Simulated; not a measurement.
# TiOs (Pm-3m): relaxations under a series of pressures in Python

How does TiOs (Pm-3m) give way under pressure? The task is relaxations under a series of pressures, for TiOs (Pm-3m).

Program: the Python package of the program. Level of theory: DFT PBEsol, plane waves, PAW. These are calculated values, not measurements.

## 1. The structure

The structure is cubic, space group Pm-3m (No. 221). Conventional cell: a = 3.080 Å, b = 3.080 Å, c = 3.080 Å, α = 90.00°, β = 90.00°, γ = 90.00°. Ti (site symmetry m-3m) has 8 Os at 2.67 Å in its first shell of neighbours. Os (site symmetry m-3m) has 8 Ti at 2.67 Å in its first shell of neighbours.

No structure file is read: the coordinates are typed or built in the script.

## 2. Script

Contents of compress_tios.py:

```python
'''Cell of TiOs under pressure.'''

import argparse

import dft as az
import numpy as np

parser = argparse.ArgumentParser(description='Cell of TiOs under pressure.')
parser.add_argument('--functional', default='pbesol', help='exchange-correlation functional')
parser.add_argument('--cutoff-ev', type=float, required=True, help='plane-wave cutoff (eV)')
parser.add_argument('--filling', required=True, help='how the bands are filled')
parser.add_argument('--kgrid', type=int, nargs=3, required=True, help='k-point sampling')
parser.add_argument('--max-scf', type=int, default=100, help='most SCF iterations')
args = parser.parse_args()

def edges_and_angles(cell):
    cell = np.asarray(cell)
    a, b, c = np.linalg.norm(cell, axis=1)
    cosines = cell[1] @ cell[2] / (b * c), cell[0] @ cell[2] / (a * c), cell[0] @ cell[1] / (a * b)
    return (a, b, c, *np.degrees(np.arccos(cosines)))

system = (
    az.Lattice.of((3.08, 0.0, 0.0), (0.0, 3.08, 0.0), (0.0, 0.0, 3.08))
    .atom('Ti', (0.5, 0.5, 0.5))
    .atom('Os', (0.0, 0.0, 0.0))
)

base = (
    system.calculation()
    .functional(args.functional)
    .basis(args.cutoff_ev)
    .occupations(args.filling)
    .kpoints(*args.kgrid)
    .scf(max_iterations=args.max_scf)
)

# H = F + PV, with 1 GPa A^3 = 1/160.21766 eV
rows = []
for pressure in [0, 5, 10, 20]:
    out = base.relax(cell=True, pressure=pressure, max_steps=40).run(threads=1)
    cell = out.lattice.cell_ang
    n_atoms = len(out.lattice.sites)
    volume = abs(np.linalg.det(cell)) / n_atoms
    enthalpy = out.report['free_energy_ev'] / n_atoms + pressure * volume / 160.21766
    rows.append((pressure, volume, enthalpy, *edges_and_angles(cell)))
    print(f'{pressure} GPa done: {volume:.4f} A^3/atom')

print(' P (GPa)  V (A^3/atom)  H (eV/atom)     a       b       c')
for row in rows:
    print('{:8.1f} {:12.4f} {:14.5f} {:7.4f} {:7.4f} {:7.4f}'.format(*row[:6]))
p, v = np.array([row[0] for row in rows], float), np.array([row[1] for row in rows])
print('mean bulk modulus between rows (GPa):', np.round(-np.diff(p) / np.diff(np.log(v)), 1))
```

## 3. The calls as engine input

The engine receives this input (first run):

```yaml
crystal:
  lattice:
    - [3.08, 0.0, 0.0]
    - [0.0, 3.08, 0.0]
    - [0.0, 0.0, 3.08]
  atoms:
    - { symbol: Ti, position: [0.5, 0.5, 0.5] }
    - { symbol: Os, position: [0.0, 0.0, 0.0] }
basis:
  ecutwfc: 320.0
kpoints:
  mp_grid:
    grid: [6, 6, 6]
hamiltonian:
  xc: pbesol
scf:
  max_iter: 100
  occupations:
    method: gaussian
relax:
  max_steps: 40
  cell:
    p_target: 0.0
```

## 4. Running it

Command:

```sh
$ python compress_tios.py --cutoff-ev 320.0 --filling gaussian --kgrid 6 6 6
```

Log:

```text
DeckWarning: basis.ecutwfc = 320 eV is below the records' recommended 420 eV, and the density's cutoff is lower with it unless basis.ecutrho_ratio is high enough to keep the records' density cutoff: compare with a run at a higher cutoff
0 GPa done: 14.3472 A^3/atom
5 GPa done: 14.0912 A^3/atom
10 GPa done: 13.8573 A^3/atom
20 GPa done: 13.4447 A^3/atom
 P (GPa)  V (A^3/atom)  H (eV/atom)     a       b       c
     0.0      14.3472    -6863.12440  3.0615  3.0615  3.0615
     5.0      14.0912    -6862.68052  3.0432  3.0432  3.0432
    10.0      13.8573    -6862.24599  3.0262  3.0262  3.0262
    20.0      13.4447    -6861.39252  2.9959  2.9959  2.9959
mean bulk modulus between rows (GPa): [277.7 298.8 330.8]
```

(Warnings from the package without file and line.)

Run time: 18 s. Hardware: 1 thread of Arm Neoverse V2, shared host; peak memory 0.38 GiB.

## 5. The runs side by side

One row for each of the 4 runs:

| run | pressure asked (GPa) | energy from run 1 (meV/atom) | final volume (Å³/atom) | pressure (GPa) | SCF cycles in all | CPU time (s) |
| --- | --- | --- | --- | --- | --- | --- |
| 1 | 0 | 0.00 | 14.35 | -0.02 | 58 | 4 |
| 2 | 5 | 4.13 | 14.09 | 4.98 | 65 | 4.4 |
| 3 | 10 | 13.51 | 13.86 | 9.97 | 65 | 4.5 |
| 4 | 20 | 53.59 | 13.44 | 19.97 | 63 | 4.4 |

Energies are free energies F = E - TS of the smeared occupations. 

## 6. How the relaxation of run 1 went

Step by step:

| step | energy from step 1 (eV/cell) | largest force component (eV/Å) | pressure (GPa) | volume (Å³) |
| --- | --- | --- | --- | --- |
| 1 | 0.0000 | 0.0000 | -4.79 | 29.22 |
| 2 | -0.0331 | 0.0000 | 8.79 | 28.02 |
| 3 | -0.0234 | 0.0000 | -0.12 | 28.78 |
| 4 | -0.0238 | 0.0000 | 0.00 | 28.77 |
| 5 | -0.0052 | 0.0000 | -0.76 | 28.77 |
| 6 | -0.0081 | 0.0000 | -0.04 | 28.70 |
| 7 | -0.0081 | 0.0000 | -0.11 | 28.70 |
| 8 | -0.0086 | 0.0000 | 0.00 | 28.69 |
| 9 | -0.0064 | 0.0000 | -0.02 | 28.69 |

Step 1 is the start. Steps 5, 7, 9 each repeat the geometry before them on a plane-wave basis chosen anew, so the energy can jump there without any move. Step 2 was tried and not accepted. The cutoff lies under the recommended one, as the log warns, so the cell and pressures carry a basis error.

«Before» is this run's own start.

|  | before | after | change |
| --- | --- | --- | --- |
| a (Å) | 3.080 | 3.061 | -0.6 % |
| b (Å) | 3.080 | 3.061 | -0.6 % |
| c (Å) | 3.080 | 3.061 | -0.6 % |
| volume (Å³/atom) | 14.61 | 14.35 | -1.8 % |
| shortest distance (Å) | 2.667 | 2.651 | -0.6 % |
| space group (0.01 Å) | Pm-3m | Pm-3m | same |

The run keeps the 48 symmetry operations of the start, so it could not have lowered the symmetry.

## 7. The relaxation of run 4, step by step

Step by step:

```csv
step,E - E(step 1) (eV/cell),largest force component (eV/Å),pressure (GPa),volume (Å³)
1,0.0000,0.0000,-4.79,29.22
2,0.3682,0.0000,52.27,25.15
3,-0.0018,0.0000,18.15,27.30
4,0.0095,0.0000,20.13,27.16
5,0.0087,0.0000,20.00,27.17
6,0.0662,0.0000,16.49,27.17
7,0.0850,0.0000,20.02,26.91
8,0.0988,0.0000,19.66,26.91
9,0.1008,0.0000,19.99,26.89
10,0.1008,0.0000,19.97,26.89
```

Step 1 is the start. Steps 6, 8, 10 each repeat the geometry before them on a plane-wave basis chosen anew, so the energy can jump there without any move. Step 2 was tried and not accepted. The cutoff lies under the recommended one, as the log warns, so the cell and pressures carry a basis error.

«Before» is this run's own start.

|  | before | after | change |
| --- | --- | --- | --- |
| a (Å) | 3.080 | 2.996 | -2.7 % |
| b (Å) | 3.080 | 2.996 | -2.7 % |
| c (Å) | 3.080 | 2.996 | -2.7 % |
| volume (Å³/atom) | 14.61 | 13.44 | -8.0 % |
| shortest distance (Å) | 2.667 | 2.595 | -2.7 % |
| space group (0.01 Å) | Pm-3m | Pm-3m | same |

Forces and stress were held to the start's 48 operations: a distortion of lower symmetry was not tested.

Under a set pressure the enthalpy E + pV is minimised, so E itself may rise.

## 8. What came out

| quantity | value |
| --- | --- |
| runs compared | 4 |
| range of energy | 53.59 meV/atom |

**Reading.** Runs 1, 2, 3, 4: each has a cutoff under the recommended one, so what rests on them isn't a property of the system. The volume falls from 14.35 Å³ an atom at 0 GPa to 13.44 at 20 GPa, by 6.3 %. Between 0 and 5 GPa, -V dP/dV is about 278 GPa, a mean over that step. Caveats:
- The cutoff lies under the one recommended for these potentials.
- No spin polarisation was allowed.
- Under the recommended cutoff a pressure can be off by several GPa, even in sign.
- At a fixed pressure a relaxation lowers the enthalpy F + PV, while F alone can rise.
- For a metal this k-point mesh is coarse: on a finer one energies can move by several to tens of meV an atom and pressures by half a GPa or more, differences at one mesh by less.
- Spin-orbit coupling, which matters for elements this heavy, is left out.
- Symmetry holds the cell in this phase, so another phase that may be stable under pressure is not reached.
